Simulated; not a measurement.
# RuF (quartet): wB97M-V, B2PLYP, RPA-PBE over vertical spin and charge gaps, def2-SVP

Aim: run RuF (quartet) with these functionals over vertical spin and charge gaps, and hold them against the top wave-function level at the same points.

Program: an electronic-structure code, Gaussian basis. Level of theory: def2-SVP, all electrons in the functionals, frozen cores in the correlation of double hybrids and RPA. These are calculated values, not measurements.

To be run: wB97M-V, B2PLYP, RPA-PBE, at charge 0, quartet; charge 0, doublet; charge 0, sextet; charge 1, triplet; charge 1, quintet.

16 further runs of the same task are left out: 9 for a known fault of the program, 2 that didn't finish, 5 set aside as unsound or not needed.

## 1. The system

The geometry is a PBE0/def2-TZVP stationary point (not a proven minimum). No spin-orbit coupling is included. Elements past krypton take def2 core potentials.

2 atoms, charge 0, spin multiplicity 4.

Atoms are counted from 1 here; the program's logs count them from 0.

Bond lengths: Ru1–F2 1.896 Å.

No dispersion term is added; wB97M-V holds VV10 nonlocal correlation.

The geometry shown and the zero of energy belong to the point charge 0, quartet. The yardstick, UCCSD(T), and other wave-function levels (R restricted, U unrestricted, valence and pair active spaces) come from earlier runs.

## 2. wB97M-V, charge 0, quartet

Input file in.yaml:

```yaml
crystal:
  periodic: [false, false, false]
  atoms:
    - {symbol: Ru, position_ang: [0.000000, 0.000000, 0.000000]}
    - {symbol: F, position_ang: [0.000000, 0.000000, 1.895800]}
basis:
  gaussian: {orbitals: def2-SVP}
magnetization: {spin_polarized: true, initial_magnetization: 3}
hamiltonian: {xc: {name: wB97M-V}}
output: {forces: true, orbitals: {seedname: orbitals}}
```

Launch:

```bash
$ dft run in.yaml --threads 1 --pin off --events-out ev --progress --plain --max-ram 2393MiB
```

Output:

```text
Functional definition: wB97M-V
  name "wB97M-V"
  cite "Mardirossian & Head-Gordon, J. Chem. Phys. 144, 214110 (2016) doi:10.1063/1.4952647"
  cite "Becke, J. Chem. Phys. 107, 8554 (1997) doi:10.1063/1.475007"
  cite "Vydrov & Van Voorhis, J. Chem. Phys. 133, 244103 (2010) doi:10.1063/1.3521275"
  # Of w^i u^j: cxij and so on, Table III.
  parameter omega = 0.3/bohr
  parameter cx = 0.15
  parameter cx01 = 1.007
  parameter cx10 = 0.259
  parameter css00 = 0.443
  parameter css04 = -1.437
  parameter css10 = -4.535
  parameter css20 = -3.390
  parameter css43 = 4.278
  parameter cos00 = 1.000
  parameter cos10 = 1.358
  parameter cos20 = 2.924
  parameter cos21 = -8.812
  parameter cos60 = -1.390
  parameter cos61 = 9.142
  parameter b = 6.0
  parameter c = 0.01
  gx(w, u) = 1 - cx + cx01*u + cx10*w
  gss(w, u) = css00 + css04*u^4 + css10*w + css20*w^2 + css43*w^4*u^3
  gos(w, u) = cos00 + cos10*w + (cos20 + cos21*u)*w^2 + (cos60 + cos61*u)*w^6
  exchange = spin_sum(e_x_unif_sr(omega)*gx(b97_w, b97_u_x)) + cx*exact_x_sr(omega) + exact_x_lr(omega)
  correlation = spin_sum(e_c_pw_mod_same_spin*gss(b97_w, b97_u_same))
      + integral(e_c_pw_mod_opposite_spin*gos(b97_w_opposite, b97_u_opposite)) + vv10(b, c)
458 factors; integrals over basis functions are off by at most 8.8e-4 eV
102 factors; integrals over basis functions are off by at most 2.1e-5 eV
mean field evaluation 1: about -5289.1072 eV, gradient 2.0e1 eV
mean field evaluation 2: about -5290.0906 eV, gradient 1.5e1 eV
mean field evaluation 4: about -5291.0518 eV, gradient 9.8e-1 eV
mean field evaluation 8: about -5291.1444 eV, gradient 2.3e-1 eV
mean field evaluation 16: about -5291.1501 eV, gradient 2.1e-3 eV
mean field evaluation 32: about -5291.1501 eV, gradient 3.4e-4 eV
mean field evaluation 64: about -5291.5022 eV, gradient 1.1e-5 eV
mean field evaluation 96: about -5291.4438 eV, gradient 2.1e0 eV
mean field -5291.50221074 eV, -194.4591195356 hartree, gradient 3.3e-6 eV, S^2 3.755520; 9 other end points of the search recorded, 0 dependent functions left out
the calculation of the forces begins
reference -5291.50225467 eV, -194.4591211500 hartree; 14, 11 occupied and 31, 34 virtual orbitals, 458 factors
Total energy: -5291.50225467 eV, -194.4591211500 hartree
Atom 0 at     0.000000     0.000000     0.000000 Å, force    -0.000000    -0.000000    -0.139385 eV/Å
Atom 1 at     0.000000     0.000000     1.895800 Å, force     0.000000     0.000000     0.139385 eV/Å
Dipole moment:     0.000001     0.000001    -0.923311 e Å
```

It took 68 s on 1 thread of AMD EPYC, shared host.

From the report: ⟨S²⟩ of the determinant 3.756 (pure quartet: 3.75).

## 3. wB97M-V, charge 0, doublet

Input file in.yaml:

```yaml
crystal:
  periodic: [false, false, false]
  atoms:
    - {symbol: Ru, position_ang: [0.000000, 0.000000, 0.000000]}
    - {symbol: F, position_ang: [0.000000, 0.000000, 1.895800]}
basis:
  gaussian: {orbitals: def2-SVP}
magnetization: {spin_polarized: true, initial_magnetization: 1}
hamiltonian: {xc: {name: wB97M-V}}
output: {orbitals: {seedname: orbitals}}
```

Same command.

Output:

```text
Functional definition: wB97M-V
  name "wB97M-V"
  cite "Mardirossian & Head-Gordon, J. Chem. Phys. 144, 214110 (2016) doi:10.1063/1.4952647"
  cite "Becke, J. Chem. Phys. 107, 8554 (1997) doi:10.1063/1.475007"
  cite "Vydrov & Van Voorhis, J. Chem. Phys. 133, 244103 (2010) doi:10.1063/1.3521275"
  # Of w^i u^j: cxij and so on, Table III.
  parameter omega = 0.3/bohr
  parameter cx = 0.15
  parameter cx01 = 1.007
  parameter cx10 = 0.259
  parameter css00 = 0.443
  parameter css04 = -1.437
  parameter css10 = -4.535
  parameter css20 = -3.390
  parameter css43 = 4.278
  parameter cos00 = 1.000
  parameter cos10 = 1.358
  parameter cos20 = 2.924
  parameter cos21 = -8.812
  parameter cos60 = -1.390
  parameter cos61 = 9.142
  parameter b = 6.0
  parameter c = 0.01
  gx(w, u) = 1 - cx + cx01*u + cx10*w
  gss(w, u) = css00 + css04*u^4 + css10*w + css20*w^2 + css43*w^4*u^3
  gos(w, u) = cos00 + cos10*w + (cos20 + cos21*u)*w^2 + (cos60 + cos61*u)*w^6
  exchange = spin_sum(e_x_unif_sr(omega)*gx(b97_w, b97_u_x)) + cx*exact_x_sr(omega) + exact_x_lr(omega)
  correlation = spin_sum(e_c_pw_mod_same_spin*gss(b97_w, b97_u_same))
      + integral(e_c_pw_mod_opposite_spin*gos(b97_w_opposite, b97_u_opposite)) + vv10(b, c)
458 factors; integrals over basis functions are off by at most 8.8e-4 eV
102 factors; integrals over basis functions are off by at most 2.1e-5 eV
mean field evaluation 1: about -5287.4268 eV, gradient 2.4e1 eV
mean field evaluation 2: about -5288.6452 eV, gradient 2.1e1 eV
mean field evaluation 4: about -5290.2529 eV, gradient 1.6e0 eV
mean field evaluation 8: about -5290.3325 eV, gradient 4.3e-1 eV
mean field evaluation 16: about -5290.3577 eV, gradient 8.9e-2 eV
mean field evaluation 32: about -5290.7889 eV, gradient 4.1e-1 eV
mean field evaluation 64: about -5290.8247 eV, gradient 3.9e-5 eV
mean field evaluation 96: about -5290.7767 eV, gradient 4.4e-4 eV
mean field evaluation 128: about -5290.7900 eV, gradient 1.0e0 eV
mean field evaluation 160: about -5290.6849 eV, gradient 2.2e-2 eV
mean field evaluation 192: about -5290.8190 eV, gradient 5.7e-1 eV
mean field -5290.82474719 eV, -194.4342232093 hartree, gradient 1.0e-5 eV, S^2 1.714861; 18 other end points of the search recorded, 0 dependent functions left out
reference -5290.82479112 eV, -194.4342248240 hartree; 13, 12 occupied and 32, 33 virtual orbitals, 458 factors
Total energy: -5290.82479112 eV, -194.4342248240 hartree
```

It took 3.3 min on 1 thread of AMD EPYC, shared host.

From the report: ⟨S²⟩ of the determinant 1.715 (pure doublet: 0.75). The determinant is far from a pure spin state, so its energy mixes those of several spin states (harmless only where they are near-degenerate, as at dissociation).

From charge 0, quartet: +65.4 kJ/mol.

## 4. wB97M-V, charge 0, sextet

Input file in.yaml:

```yaml
crystal:
  periodic: [false, false, false]
  atoms:
    - {symbol: Ru, position_ang: [0.000000, 0.000000, 0.000000]}
    - {symbol: F, position_ang: [0.000000, 0.000000, 1.895800]}
basis:
  gaussian: {orbitals: def2-SVP}
magnetization: {spin_polarized: true, initial_magnetization: 5}
hamiltonian: {xc: {name: wB97M-V}}
output: {forces: true, orbitals: {seedname: orbitals}}
```

Same command.

Output:

```text
Functional definition: wB97M-V
  name "wB97M-V"
  cite "Mardirossian & Head-Gordon, J. Chem. Phys. 144, 214110 (2016) doi:10.1063/1.4952647"
  cite "Becke, J. Chem. Phys. 107, 8554 (1997) doi:10.1063/1.475007"
  cite "Vydrov & Van Voorhis, J. Chem. Phys. 133, 244103 (2010) doi:10.1063/1.3521275"
  # Of w^i u^j: cxij and so on, Table III.
  parameter omega = 0.3/bohr
  parameter cx = 0.15
  parameter cx01 = 1.007
  parameter cx10 = 0.259
  parameter css00 = 0.443
  parameter css04 = -1.437
  parameter css10 = -4.535
  parameter css20 = -3.390
  parameter css43 = 4.278
  parameter cos00 = 1.000
  parameter cos10 = 1.358
  parameter cos20 = 2.924
  parameter cos21 = -8.812
  parameter cos60 = -1.390
  parameter cos61 = 9.142
  parameter b = 6.0
  parameter c = 0.01
  gx(w, u) = 1 - cx + cx01*u + cx10*w
  gss(w, u) = css00 + css04*u^4 + css10*w + css20*w^2 + css43*w^4*u^3
  gos(w, u) = cos00 + cos10*w + (cos20 + cos21*u)*w^2 + (cos60 + cos61*u)*w^6
  exchange = spin_sum(e_x_unif_sr(omega)*gx(b97_w, b97_u_x)) + cx*exact_x_sr(omega) + exact_x_lr(omega)
  correlation = spin_sum(e_c_pw_mod_same_spin*gss(b97_w, b97_u_same))
      + integral(e_c_pw_mod_opposite_spin*gos(b97_w_opposite, b97_u_opposite)) + vv10(b, c)
458 factors; integrals over basis functions are off by at most 8.8e-4 eV
102 factors; integrals over basis functions are off by at most 2.1e-5 eV
mean field evaluation 1: about -5289.7034 eV, gradient 1.5e1 eV
mean field evaluation 2: about -5290.3683 eV, gradient 1.3e1 eV
mean field evaluation 4: about -5291.0050 eV, gradient 1.2e0 eV
mean field evaluation 8: about -5291.1019 eV, gradient 7.9e-2 eV
mean field evaluation 16: about -5291.1020 eV, gradient 8.5e-4 eV
mean field evaluation 32: about -5290.4730 eV, gradient 4.8e0 eV
mean field -5291.10198406 eV, -194.4444114765 hartree, gradient 3.1e-5 eV, S^2 8.753368; 2 other end points of the search recorded, 0 dependent functions left out
the calculation of the forces begins
reference -5291.10202521 eV, -194.4444129888 hartree; 15, 10 occupied and 30, 35 virtual orbitals, 458 factors
Total energy: -5291.10202521 eV, -194.4444129888 hartree
Atom 0 at     0.000000     0.000000     0.000000 Å, force     0.000000    -0.000000    -0.337076 eV/Å
Atom 1 at     0.000000     0.000000     1.895800 Å, force    -0.000000     0.000000     0.337076 eV/Å
Dipole moment:     0.000000     0.000000    -0.264723 e Å
```

Wall time 22 s (1 thread of AMD EPYC, shared host).

From the report: ⟨S²⟩ of the determinant 8.753 (pure sextet: 8.75).

From charge 0, quartet: +38.6 kJ/mol.

## 5. wB97M-V, charge 1, triplet

Changes to in.yaml since step 4:

```diff
@@ -7,3 +7,4 @@
   gaussian: {orbitals: def2-SVP}
-magnetization: {spin_polarized: true, initial_magnetization: 5}
+total_charge: 1
+magnetization: {spin_polarized: true, initial_magnetization: 2}
 hamiltonian: {xc: {name: wB97M-V}}
```

Launched as before.

Output:

```text
Functional definition: wB97M-V
  name "wB97M-V"
  cite "Mardirossian & Head-Gordon, J. Chem. Phys. 144, 214110 (2016) doi:10.1063/1.4952647"
  cite "Becke, J. Chem. Phys. 107, 8554 (1997) doi:10.1063/1.475007"
  cite "Vydrov & Van Voorhis, J. Chem. Phys. 133, 244103 (2010) doi:10.1063/1.3521275"
  # Of w^i u^j: cxij and so on, Table III.
  parameter omega = 0.3/bohr
  parameter cx = 0.15
  parameter cx01 = 1.007
  parameter cx10 = 0.259
  parameter css00 = 0.443
  parameter css04 = -1.437
  parameter css10 = -4.535
  parameter css20 = -3.390
  parameter css43 = 4.278
  parameter cos00 = 1.000
  parameter cos10 = 1.358
  parameter cos20 = 2.924
  parameter cos21 = -8.812
  parameter cos60 = -1.390
  parameter cos61 = 9.142
  parameter b = 6.0
  parameter c = 0.01
  gx(w, u) = 1 - cx + cx01*u + cx10*w
  gss(w, u) = css00 + css04*u^4 + css10*w + css20*w^2 + css43*w^4*u^3
  gos(w, u) = cos00 + cos10*w + (cos20 + cos21*u)*w^2 + (cos60 + cos61*u)*w^6
  exchange = spin_sum(e_x_unif_sr(omega)*gx(b97_w, b97_u_x)) + cx*exact_x_sr(omega) + exact_x_lr(omega)
  correlation = spin_sum(e_c_pw_mod_same_spin*gss(b97_w, b97_u_same))
      + integral(e_c_pw_mod_opposite_spin*gos(b97_w_opposite, b97_u_opposite)) + vv10(b, c)
458 factors; integrals over basis functions are off by at most 8.8e-4 eV
102 factors; integrals over basis functions are off by at most 2.1e-5 eV
mean field evaluation 1: about -5274.0193 eV, gradient 4.8e1 eV
mean field evaluation 2: about -5232.0221 eV, gradient 1.2e2 eV
mean field evaluation 4: about -5281.9444 eV, gradient 3.5e0 eV
mean field evaluation 8: about -5282.0253 eV, gradient 2.8e-1 eV
mean field evaluation 16: about -5282.0290 eV, gradient 4.3e-3 eV
mean field evaluation 32: about -5282.5263 eV, gradient 1.3e-1 eV
mean field evaluation 64: about -5282.4245 eV, gradient 7.5e-5 eV
mean field evaluation 96: about -5282.4427 eV, gradient 5.0e-1 eV
mean field evaluation 128: about -5282.4723 eV, gradient 3.3e0 eV
mean field evaluation 160: about -5282.5218 eV, gradient 8.9e-1 eV
mean field -5282.53032263 eV, -194.1294087289 hartree, gradient 5.1e-8 eV, S^2 2.491776; 13 other end points of the search recorded, 0 dependent functions left out
the calculation of the forces begins
reference -5282.53037932 eV, -194.1294108125 hartree; 13, 11 occupied and 32, 34 virtual orbitals, 458 factors
Total energy: -5282.53037932 eV, -194.1294108125 hartree
Atom 0 at     0.000000     0.000000     0.000000 Å, force    -0.000000     0.000001     2.520148 eV/Å
Atom 1 at     0.000000     0.000000     1.895800 Å, force     0.000000    -0.000001    -2.520148 eV/Å
Dipole moment:     0.006313     0.002130    -0.981127 e Å
```

Wall time 2.6 min (1 thread of AMD EPYC, shared host).

From the report: ⟨S²⟩ of the determinant 2.492 (pure triplet: 2.00).

From charge 0, quartet: +865.7 kJ/mol.

## 6. wB97M-V, charge 1, quintet

Changes to in.yaml since step 5:

```diff
@@ -8,4 +8,4 @@
 total_charge: 1
-magnetization: {spin_polarized: true, initial_magnetization: 2}
+magnetization: {spin_polarized: true, initial_magnetization: 4}
 hamiltonian: {xc: {name: wB97M-V}}
-output: {forces: true, orbitals: {seedname: orbitals}}
+output: {orbitals: {seedname: orbitals}}
```

The command is unchanged.

Output:

```text
Functional definition: wB97M-V
  name "wB97M-V"
  cite "Mardirossian & Head-Gordon, J. Chem. Phys. 144, 214110 (2016) doi:10.1063/1.4952647"
  cite "Becke, J. Chem. Phys. 107, 8554 (1997) doi:10.1063/1.475007"
  cite "Vydrov & Van Voorhis, J. Chem. Phys. 133, 244103 (2010) doi:10.1063/1.3521275"
  # Of w^i u^j: cxij and so on, Table III.
  parameter omega = 0.3/bohr
  parameter cx = 0.15
  parameter cx01 = 1.007
  parameter cx10 = 0.259
  parameter css00 = 0.443
  parameter css04 = -1.437
  parameter css10 = -4.535
  parameter css20 = -3.390
  parameter css43 = 4.278
  parameter cos00 = 1.000
  parameter cos10 = 1.358
  parameter cos20 = 2.924
  parameter cos21 = -8.812
  parameter cos60 = -1.390
  parameter cos61 = 9.142
  parameter b = 6.0
  parameter c = 0.01
  gx(w, u) = 1 - cx + cx01*u + cx10*w
  gss(w, u) = css00 + css04*u^4 + css10*w + css20*w^2 + css43*w^4*u^3
  gos(w, u) = cos00 + cos10*w + (cos20 + cos21*u)*w^2 + (cos60 + cos61*u)*w^6
  exchange = spin_sum(e_x_unif_sr(omega)*gx(b97_w, b97_u_x)) + cx*exact_x_sr(omega) + exact_x_lr(omega)
  correlation = spin_sum(e_c_pw_mod_same_spin*gss(b97_w, b97_u_same))
      + integral(e_c_pw_mod_opposite_spin*gos(b97_w_opposite, b97_u_opposite)) + vv10(b, c)
458 factors; integrals over basis functions are off by at most 8.8e-4 eV
102 factors; integrals over basis functions are off by at most 2.1e-5 eV
mean field evaluation 1: about -5275.8133 eV, gradient 4.8e1 eV
mean field evaluation 2: about -5234.5085 eV, gradient 1.2e2 eV
mean field evaluation 4: about -5283.3880 eV, gradient 2.7e0 eV
mean field evaluation 8: about -5283.4538 eV, gradient 1.9e-1 eV
mean field evaluation 16: about -5283.4550 eV, gradient 1.7e-3 eV
mean field evaluation 32: about -5283.4486 eV, gradient 8.7e-1 eV
mean field -5283.45497503 eV, -194.1633890778 hartree, gradient 1.5e-5 eV, S^2 6.005172; 2 other end points of the search recorded, 0 dependent functions left out
reference -5283.45503362 eV, -194.1633912310 hartree; 14, 10 occupied and 31, 35 virtual orbitals, 458 factors
Total energy: -5283.45503362 eV, -194.1633912310 hartree
```

Run time: 19 s. Hardware: 1 thread of AMD EPYC, shared host.

From the report: ⟨S²⟩ of the determinant 6.005 (pure quintet: 6.00).

From charge 0, quartet: +776.4 kJ/mol.

## 7. B2PLYP, charge 0, quartet

Input file in.yaml:

```yaml
crystal:
  periodic: [false, false, false]
  atoms:
    - {symbol: Ru, position_ang: [0.000000, 0.000000, 0.000000]}
    - {symbol: F, position_ang: [0.000000, 0.000000, 1.895800]}
basis:
  gaussian: {orbitals: def2-SVP}
magnetization: {spin_polarized: true, initial_magnetization: 3}
hamiltonian: {xc: {name: B2PLYP}}
correlation: {electrons: outside_noble_gas}
```

The command is unchanged.

Output:

```text
Functional definition: B2PLYP
  name "B2PLYP"
  cite "Grimme, J. Chem. Phys. 124, 034108 (2006) doi:10.1063/1.2148954"
  cite "Becke, Phys. Rev. A 38, 3098 (1988) doi:10.1103/PhysRevA.38.3098"
  cite "Lee, Yang & Parr, Phys. Rev. B 37, 785 (1988) doi:10.1103/PhysRevB.37.785"
  parameter a = 0.53
  parameter c = 0.27
  exchange = (1 - a)*b88_x + a*exact_x
  correlation = (1 - c)*lyp_c + c*(mp2_os + mp2_ss)
458 factors; integrals over basis functions are off by at most 8.8e-4 eV
mean field evaluation 1: about -5281.2649 eV, gradient 2.2e1 eV
mean field evaluation 2: about -5281.3188 eV, gradient 2.2e1 eV
mean field evaluation 4: about -5283.4133 eV, gradient 1.9e0 eV
mean field evaluation 8: about -5283.4804 eV, gradient 3.1e-1 eV
mean field evaluation 16: about -5283.4846 eV, gradient 6.4e-3 eV
mean field evaluation 32: about -5283.9341 eV, gradient 2.5e-6 eV
mean field evaluation 64: about -5284.0018 eV, gradient 7.8e-3 eV
mean field evaluation 96: about -5283.9084 eV, gradient 2.3e-1 eV
mean field evaluation 128: about -5284.0017 eV, gradient 1.5e-1 eV
mean field evaluation 160: about -5284.0009 eV, gradient 8.6e-2 eV
mean field -5284.00183591 eV, -194.1834858445 hartree, gradient 1.7e-6 eV, S^2 3.757503; 14 other end points of the search recorded, 0 dependent functions left out
5 core orbitals not correlated: weight in the atoms' cores, before any rotation towards them, 0.998 or more for the frozen orbitals, at most 0.002 for the correlated occupied ones
reference -5284.00195400 eV, -194.1834901844 hartree; 9, 6 occupied and 31, 34 virtual orbitals, 458 factors
second order -10.99387930 eV of doubles, -0.00000000 eV of singles
Total energy: -5286.97030141 eV, -194.2925749398 hartree
```

Run time: 31 s. Hardware: 1 thread of AMD EPYC, shared host.

From the report: ⟨S²⟩ of the determinant 3.758 (pure quartet: 3.75).

## 8. B2PLYP, charge 0, doublet

Changes to in.yaml since step 7:

```diff
@@ -7,3 +7,3 @@
   gaussian: {orbitals: def2-SVP}
-magnetization: {spin_polarized: true, initial_magnetization: 3}
+magnetization: {spin_polarized: true, initial_magnetization: 1}
 hamiltonian: {xc: {name: B2PLYP}}
```

Same command.

Output:

```text
Functional definition: B2PLYP
  name "B2PLYP"
  cite "Grimme, J. Chem. Phys. 124, 034108 (2006) doi:10.1063/1.2148954"
  cite "Becke, Phys. Rev. A 38, 3098 (1988) doi:10.1103/PhysRevA.38.3098"
  cite "Lee, Yang & Parr, Phys. Rev. B 37, 785 (1988) doi:10.1103/PhysRevB.37.785"
  parameter a = 0.53
  parameter c = 0.27
  exchange = (1 - a)*b88_x + a*exact_x
  correlation = (1 - c)*lyp_c + c*(mp2_os + mp2_ss)
458 factors; integrals over basis functions are off by at most 8.8e-4 eV
mean field evaluation 1: about -5279.7607 eV, gradient 2.4e1 eV
mean field evaluation 2: about -5279.8093 eV, gradient 2.4e1 eV
mean field evaluation 4: about -5282.3615 eV, gradient 2.3e0 eV
mean field evaluation 8: about -5282.4386 eV, gradient 7.9e-1 eV
mean field evaluation 16: about -5283.2026 eV, gradient 1.4e-1 eV
mean field evaluation 32: about -5283.2108 eV, gradient 1.2e0 eV
mean field evaluation 64: about -5283.2575 eV, gradient 9.9e-2 eV
mean field evaluation 96: about -5283.0627 eV, gradient 5.6e-2 eV
mean field evaluation 128: about -5283.2509 eV, gradient 1.9e-1 eV
mean field evaluation 160: about -5283.1983 eV, gradient 9.0e-2 eV
mean field evaluation 192: about -5283.2563 eV, gradient 1.0e-1 eV
mean field evaluation 224: about -5283.2576 eV, gradient 7.3e-2 eV
mean field evaluation 256: about -5283.2525 eV, gradient 8.7e-1 eV
mean field -5283.25766121 eV, -194.1561379286 hartree, gradient 2.8e-6 eV, S^2 1.744557; 18 other end points of the search recorded, 0 dependent functions left out
5 core orbitals not correlated: weight in the atoms' cores, before any rotation towards them, 0.998 or more for the frozen orbitals, at most 0.001 for the correlated occupied ones
reference -5283.25777978 eV, -194.1561422861 hartree; 8, 7 occupied and 32, 33 virtual orbitals, 458 factors
second order -11.19740450 eV of doubles, -0.00000000 eV of singles
Total energy: -5286.28107899 eV, -194.2672464830 hartree
```

Wall time 61 s (1 thread of AMD EPYC, shared host).

From the report: ⟨S²⟩ of the determinant 1.745 (pure doublet: 0.75). The determinant is far from a pure spin state, so its energy mixes those of several spin states (harmless only where they are near-degenerate, as at dissociation).

From charge 0, quartet: +66.5 kJ/mol.

(Continued in part 2 of 2.)
